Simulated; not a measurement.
# Ga⁺ in [Ar] 3d10 4s2: an all-electron calculation

What are the levels of the gallium ion Ga+, how large are its shells, and how does its energy divide?

Method: Dirac Kohn-Sham, exchange-only LDA, spin-unpolarised, spherical densities, point nucleus. Code: a radial shooting solver on a logarithmic mesh, Libxc functionals.

## 1. What is computed

- element: gallium (Z = 31)
- charge: +1
- electrons: 30
- configuration: [Ar] 3d10 4s2

The outer shells:

Ga⁺
```
[Ar] core
3d [↑↓][↑↓][↑↓][↑↓][↑↓]
4s [↑↓]
```

## 2. Self-consistent calculation

Settings of this run:

```text
Z 31
configuration [Ar] 3d10 4s2 4p0 5s0 4d0 4f0
relativity Dirac
functional lda,
spin unpolarised
j_filling energy
nucleus point
c 137.035999084
```

The run is started by

```sh
$ python run_ks.py task.json out
```

This one command runs every case of the session in turn.

Q: Predict the outcome of this run.

**Answer**, as computed:

```
                        quantity                   value
                    total energy     -1938.26905 hartree
exchange-correlation share of it                  3.60 %
                            −T/E                  1.0205
          highest occupied level       4s1/2, -15.444 eV
    most extended occupied level  4s1/2, <r> = 2.23 bohr
 radius at density 0.001 e/bohr³               3.76 bohr
    maxima of the radial density                       3
         ionisation energy, NIST        20.515 (exp.) eV
```

**Reading.** The radial density shows 3 maxima for 4 occupied principal shells; where shells overlap, one shows as a shoulder or not at all. Relativity lifts −T/E to 1.020. The top level binds by 15.444 eV, 75 % of the NIST ionisation energy of 20.515 eV; the potential of a semilocal functional falls off too fast, so its top eigenvalue is too shallow. 

**Sources of the measured values.**

From NIST: ionisation energy of Ga⁺ 20.5151 eV.

Run time: the run behind this took 0.16 s (wall time) on one thread of Arm Neoverse N1. The host was shared with other jobs.
